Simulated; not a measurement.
**Te: response to strain**

Aim: deform Te (equal xx and yy strain of -2 %) and compute stress, forces and field gradients with LAPW, PAW and all-electron datasets made for the crystal.

Program: an electronic-structure code. Level of theory: DFT PBE, scalar-relativistic. These are calculated values, not measurements.

**1. The system as given**

The structure is monoclinic, space group C2/m (No. 12). The conventional cell has a = 8.468 Å, b = 4.742 Å, c = 3.959 Å, α = 90.00°, β = 91.89°, γ = 90.00°. Around Te (site symmetry m) lie 6 Te at 2.99 to 3.25 Å. Te (site symmetry 2/m) is surrounded by 6 Te at 2.99 to 3.10 Å.

Cell or atoms stand a little off a more symmetric structure (R-3m at a tolerance of 0.3 Å), so results at this geometry aren't those of that ideal crystal.

Coordinates:

```
CELL_PARAMETERS angstrom
4.23410 -2.37120 0.00000
4.23410 2.37120 0.00000
-0.13045 0.00000 3.95735
ATOMIC_POSITIONS crystal
Te 0.67600 0.67600 0.67500
Te 0.32400 0.32400 0.32500
Te 0.00000 0.00000 0.00000
```

Atoms are numbered in the order of the input: Te1, Te2, Te3.

**2. After the deformation**

Space group C2/m before, C2/m after.

**3. Full-potential LAPW**

The input, input.yaml:

```yaml
crystal:
  lattice:
    - [4.149418, -2.323776, 0.0]
    - [4.149418, 2.323776, 0.0]
    - [-0.127841, 0.0, 3.95735]
  atoms:
    - { symbol: Te, position: [0.676, 0.676, 0.675] }
    - { symbol: Te, position: [0.324, 0.324, 0.325] }
    - { symbol: Te, position: [0.0, 0.0, 0.0] }
kpoints:
  mp_grid: { grid: [8, 8, 8] }
  band_path:
    path:
      - [0.0, 0.0, 0.0]
      - [-0.3284887026, 0.3284887026, 0.0]
      - [-0.6715112974, -0.3284887026, 0.0]
      - [-0.5, -0.5, 0.0]
      - [0.0, 0.0, 0.0]
      - [-0.5, -0.5, 0.5]
      - [-0.6768229857, -0.3231770143, 0.5]
      - [-0.3231770143, 0.3231770143, 0.5]
      - [0.0, 0.0, 0.5]
    npoints: 5
scf:
  occupations: { method: fermi_dirac, width: 0.05 }
hamiltonian:
  xc: pbe
  pseudopotentials: { kind: all_electron, lapw: { basis_error: 0.001 } }
output:
  forces: true
  stress: true
  eigenvalues: true
```

Run with:

```
> dft run input.yaml --threads 1 --pin off --max-ram 4096MiB --backend cpu --events-out ev --progress --plain --runs-dir out
```

Standard output:

```text
LAPW: plane waves up to 7.557 Å⁻¹, error target 1.0e-3 eV per atom; small_component_spin mean_spin; Te in spheres of 1.472 Å, 24 of its electrons in bands, Dirac shells []
Engine: dft
Pseudopotentials: kind: all_electron
Pseudopotential: Te, LAPW, valence charge 24, Koelling and Harmon's equation, gaussian nucleus
Functional definition: PBE
  parameter kappa = 0.804
  parameter beta = 0.06672455060314922
  exchange = pbe_x(kappa = kappa, mu = beta*pi^2/3)
  correlation = pbe_c(beta = beta)
Crystal: 3 atoms, lattice volume = 76.316 Å³
Basis set: ecut = 217.56146596494466 eV, 565 PW (Γ), exchange–correlation at level 2
Bands: 44, of which v1, the nominal top of the filled ones, is band 36 counted from 1 (35 counted from 0)
Symmetry: 4 space group operations
Space group: C2/m (ITA 12), of the structure as read, at distance tolerance 4.2e-5 Å
k-points: 150 of 512
Non-local potential: Te, projectors of the file, none
Initial density: superposition of atomic densities (chi_scale 0.1, normalization cell)
Initial wavefunctions: plane waves of lowest kinetic energy (no species holds an atomic orbital)
Functional: x = pbe(κ = 0.804, μ = 0.2195149727645171), c = pbe(β = 0.06672455060314922)
iter 1 solved again at ethr=5.10e-5 eV; its pass at ethr=1.00e-1 eV (dr2=3.67e-2 eV) is discarded
SCF iter   1: F=—  HF=-554652.163829 eV  |F-HF|=—  |Δ(HF+E_count)|=         —  Δρ=9.24e-3  dr2=3.67e-2  ethr=5.10e-5  ⟨swp⟩=3.0  Hψ=46612  notcnv=0
preconditioner: auto → Kerker (q_TF=auto, 2.702 Å⁻¹)  [metal: Δε(μ)=0.026 eV  Ē_g=11.298 eV  σ=0.050 eV  W_gap=0.13  n_scr=24 (ndim 8)  ℏωp=18.0 eV  f_vac=0.000  D(μ)=1.69/eV (n_scr^D=8)]
SCF iter   2: F=—  HF=-554652.164780 eV  |F-HF|=—  |Δ(HF+E_count)|=   9.52e-4  Δρ=6.08e-3  dr2=1.74e-2  ethr=5.10e-5  ⟨swp⟩=2.0  Hψ=19265  notcnv=0
SCF iter   3: F=—  HF=-554652.169650 eV  |F-HF|=—  |Δ(HF+E_count)|=   4.87e-3  Δρ=1.74e-3  dr2=1.86e-3  ethr=2.42e-5  ⟨swp⟩=2.0  Hψ=19275  notcnv=0
SCF iter   4: F=—  HF=-554652.170235 eV  |F-HF|=—  |Δ(HF+E_count)|=         —  Δρ=6.28e-4  dr2=3.44e-4  ethr=2.59e-6  ⟨swp⟩=2.0  Hψ=19260  notcnv=0
the basis was enlarged: its passes take 120.3 KiB over the memory plan, 1 of 1 planned eigensolver slots
iter 5 solved again at ethr=4.36e-8 eV; its pass at ethr=4.78e-7 eV (dr2=3.14e-5 eV) is discarded
SCF iter   5: F=—  HF=-554652.170258 eV  |F-HF|=—  |Δ(HF+E_count)|=   2.30e-5  Δρ=1.72e-4  dr2=3.14e-5  ethr=4.36e-8  ⟨swp⟩=2.0  Hψ=32668  notcnv=0
SCF iter   6: F=—  HF=-554652.170268 eV  |F-HF|=—  |Δ(HF+E_count)|=   1.00e-5  Δρ=6.80e-5  dr2=5.15e-6  ethr=4.36e-8  ⟨swp⟩=2.1  Hψ=19273  notcnv=0
SCF iter   7: F=—  HF=-554652.170270 eV  |F-HF|=—  |Δ(HF+E_count)|=   1.49e-6  Δρ=2.60e-5  dr2=8.75e-7  ethr=7.16e-9  ⟨swp⟩=2.4  Hψ=19356  notcnv=0
SCF iter   8: F=—  HF=-554652.170269 eV  |F-HF|=—  |Δ(HF+E_count)|=   5.04e-7  Δρ=1.14e-5  dr2=1.00e-7  ethr=1.22e-9  ⟨swp⟩=2.0  Hψ=19259  notcnv=0
SCF iter   9: F=-554652.170269 eV  HF=-554652.170269 eV  |F-HF|=2.21e-9  |Δ(HF+E_count)|=   2.07e-8  Δρ=3.76e-6  dr2=7.45e-9  ethr=1.39e-10  ⟨swp⟩=2.0  Hψ=19259  notcnv=0
SCF 1 converged in 9 iterations: F = -554652.170269 eV  dr2 = 7.45e-9
NSCF: frozen V_eff on 41 k-points
SCF converged after 9 iterations
Free energy (F): -554652.170269 eV
Harris-Foulkes:  -554652.170269 eV  (|F-HF|=2.21e-9)
Internal energy: -554652.156605 eV  (E = F + TS)
E sigma→0 (E₀):  -554652.163437 eV
Entropy (-TS):   -0.013664 eV (-4.555 meV/atom)
Fermi energy:    16.113081 eV
--- Per-component energies (eV) ---
  E_band       = -3023.115789
  E_kinetic    = 585783.687290
  E_xc         = -14377.636589
  E_electrostatic = -1126058.207306  (all electrons and nuclei)
  E_smearing   = -0.013664  (= −TS)
  E_closure    = 0.000000  (closes the sum)
  E_atoms      = -554643.707363  (free atoms, spherical and without spin; not in F)
  Σ components = -554652.170269   (vs F -554652.170269, Δ=0.00e0)
  Basis errors (estimates in eV, not in F): energy 3.7e-4 per atom: plane waves 3.3e-4 (1.8e-4 summed), levels above the bands 4.9e-70, relativity 3.8e-8, radial functions 3.6e-5, core shells 2.0e-9; eigenvalues (radial functions only) 1.3e-6; not estimated: angular momenta, meshes, grids; target (lapw.basis_error) 1.0e-3; muffin-tin radii Te 1.472 Å
--- Forces (eV/Å), atoms counted from 1 ---
  atom   1  Te    -0.58953683    -0.00000000    -0.24371051
  atom   2  Te     0.58953683     0.00000000     0.24371051
  atom   3  Te    -0.00000000     0.00000000     0.00000000
  max |Σ_I F_I| component: 2.78e-17 eV/Å
--- Stress (GPa, compression-positive) ---
       14.863663       0.000000       0.871119
        0.000000      14.843396      -0.000000
        0.871119      -0.000000      12.756422
  P = ⅓ Tr σ = 14.1545 GPa (141.545 kbar)
--- Band table (eV; the first three rows and the last of 150) ---
  k-point 0: bands = ["-144.0752", "-144.0352", "-144.0351", "-94.1696", "-94.1275", "-94.1108", "-94.1092", "-94.0993", "-94.0985", "-94.0577", "-94.0251", "-94.0247", "-21.5470", "-21.5345", "-21.4941", "-21.4869", "-21.4679", "-21.4552", "-21.4253", "-21.4039", "-21.4025", "-21.3928", "-21.3850", "-21.3818", "-21.3743", "-21.3691", "-21.3644", "0.8482", "6.4847", "6.5394", "11.1614", "11.4557", "11.9736", "11.9983", "13.6547", "13.9764", "17.6749", "19.0822", "19.4494", "21.7932", "22.1400", "23.2585", "23.3731", "23.5435"]
  k-point 1: bands = ["-144.0752", "-144.0352", "-144.0351", "-94.1696", "-94.1275", "-94.1108", "-94.1092", "-94.0993", "-94.0985", "-94.0577", "-94.0251", "-94.0247", "-21.5458", "-21.5330", "-21.4947", "-21.4885", "-21.4676", "-21.4576", "-21.4269", "-21.4034", "-21.4029", "-21.3963", "-21.3889", "-21.3808", "-21.3694", "-21.3648", "-21.3632", "0.9786", "5.7556", "7.1177", "11.2171", "11.5413", "12.1229", "12.1328", "12.9463", "14.7210", "17.0419", "18.3108", "18.6679", "20.8347", "21.6608", "21.9580", "23.9809", "24.3677"]
  k-point 2: bands = ["-144.0752", "-144.0352", "-144.0351", "-94.1696", "-94.1275", "-94.1107", "-94.1092", "-94.0993", "-94.0985", "-94.0577", "-94.0251", "-94.0247", "-21.5426", "-21.5289", "-21.4958", "-21.4916", "-21.4683", "-21.4644", "-21.4305", "-21.4057", "-21.4021", "-21.3984", "-21.3934", "-21.3783", "-21.3640", "-21.3616", "-21.3553", "1.3646", "4.8281", "7.6246", "11.3598", "11.7573", "12.4638", "12.5443", "12.6883", "14.8724", "15.7518", "16.8803", "17.2254", "20.0070", "20.4170", "21.5754", "26.1991", "26.3411"]
  k-point 149: bands = ["-144.0752", "-144.0352", "-144.0351", "-94.1696", "-94.1275", "-94.1108", "-94.1092", "-94.0990", "-94.0988", "-94.0577", "-94.0250", "-94.0248", "-21.5477", "-21.5342", "-21.4746", "-21.4743", "-21.4587", "-21.4497", "-21.4423", "-21.4182", "-21.4052", "-21.3996", "-21.3970", "-21.3811", "-21.3756", "-21.3661", "-21.3527", "3.7847", "4.2917", "4.6291", "8.7684", "11.8224", "11.8714", "12.0323", "12.1925", "17.8322", "18.0224", "18.5873", "18.9412", "22.9289", "23.3292", "23.4062", "23.5390", "24.7726"]
```

It took 45 s on 1 thread of Intel Xeon 6975P-C (Granite Rapids), shared host; peak memory 0.77 GiB.

Read from it: pressure 14.15 GPa; no gap; largest force 0.638 eV/Å.

**4. PAW with frozen cores**

The input, input.yaml:

```yaml
crystal:
  lattice:
    - [4.149418, -2.323776, 0.0]
    - [4.149418, 2.323776, 0.0]
    - [-0.127841, 0.0, 3.95735]
  atoms:
    - { symbol: Te, position: [0.676, 0.676, 0.675] }
    - { symbol: Te, position: [0.324, 0.324, 0.325] }
    - { symbol: Te, position: [0.0, 0.0, 0.0] }
kpoints:
  mp_grid: { grid: [8, 8, 8] }
scf:
  occupations: { method: fermi_dirac, width: 0.05 }
hamiltonian:
  xc: pbe
  pseudopotentials: { kind: paw }
output:
  forces: true
  stress: true
  eigenvalues: true
  efg: { contact_densities: true }
```

Run with:

```
> dft run input.yaml --threads 1 --pin off --max-ram 4096MiB --backend cpu --events-out ev --progress --plain --runs-dir out
```

Standard output:

```text
Te: output.efg is read without spin–orbit coupling, which moves field gradients at and beside such atoms by some per cent and up to a factor of two; PAW files take it under magnetization.noncollinear and magnetization.spin_orbit
[... 1 set-up line as earlier in the session ...]
Pseudopotentials: kind: paw
Pseudopotential: Te, paw, valence charge 16, recommended cutoff 420 eV (normal)
[... 5 set-up lines as earlier in the session ...]
Crystal: 3 atoms, lattice volume = 76.316 Å³
Basis set: ecut = 420 eV, 1489 PW (Γ), exchange–correlation on 64×64×54 points (8 copies of the dense FFT grid, shifted against one another)
Bands: 29, of which v1, the nominal top of the filled ones, is band 24 counted from 1 (23 counted from 0)
[... 2 set-up lines as earlier in the session ...]
k-points: 150 of 512
Non-local potential: Te, projectors of the file, l = 0: 2, l = 1: 2, l = 2: 2, l = 3: 2
PAW form: soft (Blöchl's): semilocal exchange-correlation on the pseudo side does not see the compensation charge
PAW one-centre angular grid: Te, 590 points (default); XC on 64 Gauss nodes
Initial density: superposition of atomic densities (neutral atoms: chi_scale 0, normalization atom), corrected by the library's trained network
Initial wavefunctions: pseudopotential atomic-orbital guess
[... 1 set-up line as earlier in the session ...]
SCF iter   1: F=—  HF=-20938.945557 eV  |F-HF|=—  |Δ(HF+E_count)|=         —  Δρ=1.72e-3  dr2=1.74e-3  ethr=1.77e-3  ⟨swp⟩=7.6  Hψ=20173  notcnv=0
preconditioner: auto → Kerker (q_TF=auto, 2.525 Å⁻¹)  [metal: Δε(μ)=0.022 eV  Ē_g=9.436 eV  σ=0.050 eV  W_gap=0.11  n_scr=20 (ndim 8)  ℏωp=18.0 eV  f_vac=0.000  D(μ)=1.69/eV (n_scr^D=8)]
SCF iter   2: F=—  HF=-20938.943881 eV  |F-HF|=—  |Δ(HF+E_count)|=   1.68e-3  Δρ=1.03e-3  dr2=6.01e-4  ethr=3.63e-6  ⟨swp⟩=2.0  Hψ=9201  notcnv=0  defer=2
SCF iter   3: F=—  HF=-20938.943963 eV  |F-HF|=—  |Δ(HF+E_count)|=   8.22e-5  Δρ=4.42e-4  dr2=1.39e-4  ethr=1.25e-6  ⟨swp⟩=2.2  Hψ=7936  notcnv=0  defer=2
SCF iter   4: F=—  HF=-20938.943975 eV  |F-HF|=—  |Δ(HF+E_count)|=   1.18e-5  Δρ=1.12e-4  dr2=7.63e-6  ethr=2.89e-7  ⟨swp⟩=2.0  Hψ=5666  notcnv=0  defer=2
SCF iter   5: F=—  HF=-20938.943956 eV  |F-HF|=—  |Δ(HF+E_count)|=   1.88e-5  Δρ=2.17e-5  dr2=4.51e-7  ethr=1.59e-8  ⟨swp⟩=2.0  Hψ=7931  notcnv=0  defer=2
SCF iter   6: F=—  HF=-20938.943956 eV  |F-HF|=—  |Δ(HF+E_count)|=   1.06e-7  Δρ=1.46e-5  dr2=1.11e-7  ethr=2.08e-10  ⟨swp⟩=7.5  Hψ=19134  notcnv=0
SCF iter   7: F=-20938.943956 eV  HF=-20938.943956 eV  |F-HF|=1.62e-8  |Δ(HF+E_count)|=   8.47e-8  Δρ=5.06e-6  dr2=1.27e-8  ethr=2.08e-10  ⟨swp⟩=4.2  Hψ=13637  notcnv=0
SCF 1 converged in 7 iterations: F = -20938.943956 eV  dr2 = 1.27e-8
SCF converged after 7 iterations
Free energy (F): -20938.943956 eV
Harris-Foulkes:  -20938.943956 eV  (|F-HF|=1.62e-8)
Internal energy: -20938.930280 eV  (E = F + TS)
E sigma→0 (E₀):  -20938.937118 eV
Entropy (-TS):   -0.013676 eV (-4.559 meV/atom)
Fermi energy:    13.438242 eV
--- Per-component energies (eV) ---
  E_band       = -593.426230
  E_kinetic    = 548.810369
  E_local      = -2872.567171  (includes V_loc(G=0)·N_el)
  E_nonlocal   = -930.985097
  E_hartree    = 2058.379054
  E_xc         = -376.825072
  E_vxc        = -317.712948  (∫ρ·V_xc dr)
  E_paw        = -13985.921429  (= ΣΔE_a)
  E_vpaw       = -1137.737359  (= ΣTr[D̂ρ^β])
  E_aug_tail   = -0.000581  (compensation charges beyond the density's cutoff)
  E_ewald      = -5379.820353
  E_smearing   = -0.013676  (= −TS)
  E_closure    = 0.000000  (closes the sum)
  Σ components = -20938.943956   (vs F -20938.943956, Δ=0.00e0)
--- Forces (eV/Å), atoms counted from 1 ---
  atom   1  Te    -0.59052054     0.00000000    -0.24372746
  atom   2  Te     0.59052054    -0.00000000     0.24372746
  atom   3  Te     0.00000000     0.00000000     0.00000000
  max |Σ_I F_I| component: 2.78e-17 eV/Å
--- Stress (GPa, compression-positive) ---
       14.841351       0.000000       0.871885
        0.000000      14.821808      -0.000000
        0.871885      -0.000000      12.746870
  P = ⅓ Tr σ = 14.1367 GPa (141.367 kbar)
--- PAW observables at the nuclei: V_zz in 10²¹ V/m², potentials from the cell's mean, atoms counted from 1 ---
  atom   1  Te V_zz =   -27.743517   η = 0.1812   by run symmetry: allowed
            electrostatic potential = -8652.302709 V   contact ρ = 1468787.617655 e/Å³
  atom   2  Te V_zz =   -27.743517   η = 0.1812   by run symmetry: allowed
            electrostatic potential = -8652.302709 V   contact ρ = 1468787.617655 e/Å³
  atom   3  Te V_zz =   -31.516756   η = 0.6599   by run symmetry: allowed
            electrostatic potential = -8652.266016 V   contact ρ = 1468789.981207 e/Å³
--- Band table (eV; the first three rows and the last of 150) ---
  k-point 0: bands = ["-24.2226", "-24.2097", "-24.1693", "-24.1607", "-24.1441", "-24.1306", "-24.0968", "-24.0711", "-24.0659", "-24.0578", "-24.0493", "-24.0487", "-24.0424", "-24.0340", "-24.0277", "-1.8271", "3.8092", "3.8639", "8.4846", "8.7792", "9.2979", "9.3227", "10.9819", "11.3038", "15.0024", "16.4040", "16.7707", "19.1195", "19.4663"]
  k-point 1: bands = ["-24.2215", "-24.2083", "-24.1698", "-24.1623", "-24.1438", "-24.1329", "-24.0982", "-24.0711", "-24.0653", "-24.0617", "-24.0550", "-24.0451", "-24.0375", "-24.0298", "-24.0274", "-1.6968", "3.0800", "4.4423", "8.5404", "8.8649", "9.4472", "9.4572", "10.2734", "12.0484", "14.3693", "15.6336", "15.9903", "18.1611", "18.9869"]
  k-point 2: bands = ["-24.2186", "-24.2047", "-24.1707", "-24.1654", "-24.1445", "-24.1391", "-24.1012", "-24.0723", "-24.0656", "-24.0639", "-24.0599", "-24.0419", "-24.0299", "-24.0272", "-24.0222", "-1.3108", "2.1524", "4.9492", "8.6830", "9.0809", "9.7899", "9.8687", "10.0135", "12.1999", "13.0792", "14.2041", "14.5489", "17.3331", "17.7433"]
  k-point 149: bands = ["-24.2236", "-24.2114", "-24.1508", "-24.1496", "-24.1272", "-24.1248", "-24.1187", "-24.0816", "-24.0730", "-24.0651", "-24.0622", "-24.0495", "-24.0391", "-24.0294", "-24.0169", "1.1093", "1.6158", "1.9533", "6.0926", "9.1466", "9.1950", "9.3586", "9.5186", "15.1568", "15.3469", "15.9104", "16.2638", "20.2565", "20.6557"]
```

Run time: 8.8 s. Hardware: 1 thread of Intel Xeon 6975P-C (Granite Rapids), shared host; peak memory 0.56 GiB.

In short: pressure 14.14 GPa; no gap; largest force 0.639 eV/Å; Vzz Te1 -27.74 (η = 0.18), Te3 -31.5 (η = 0.66) (10²¹ V/m²).

(Part 1 of 2 ends here.)
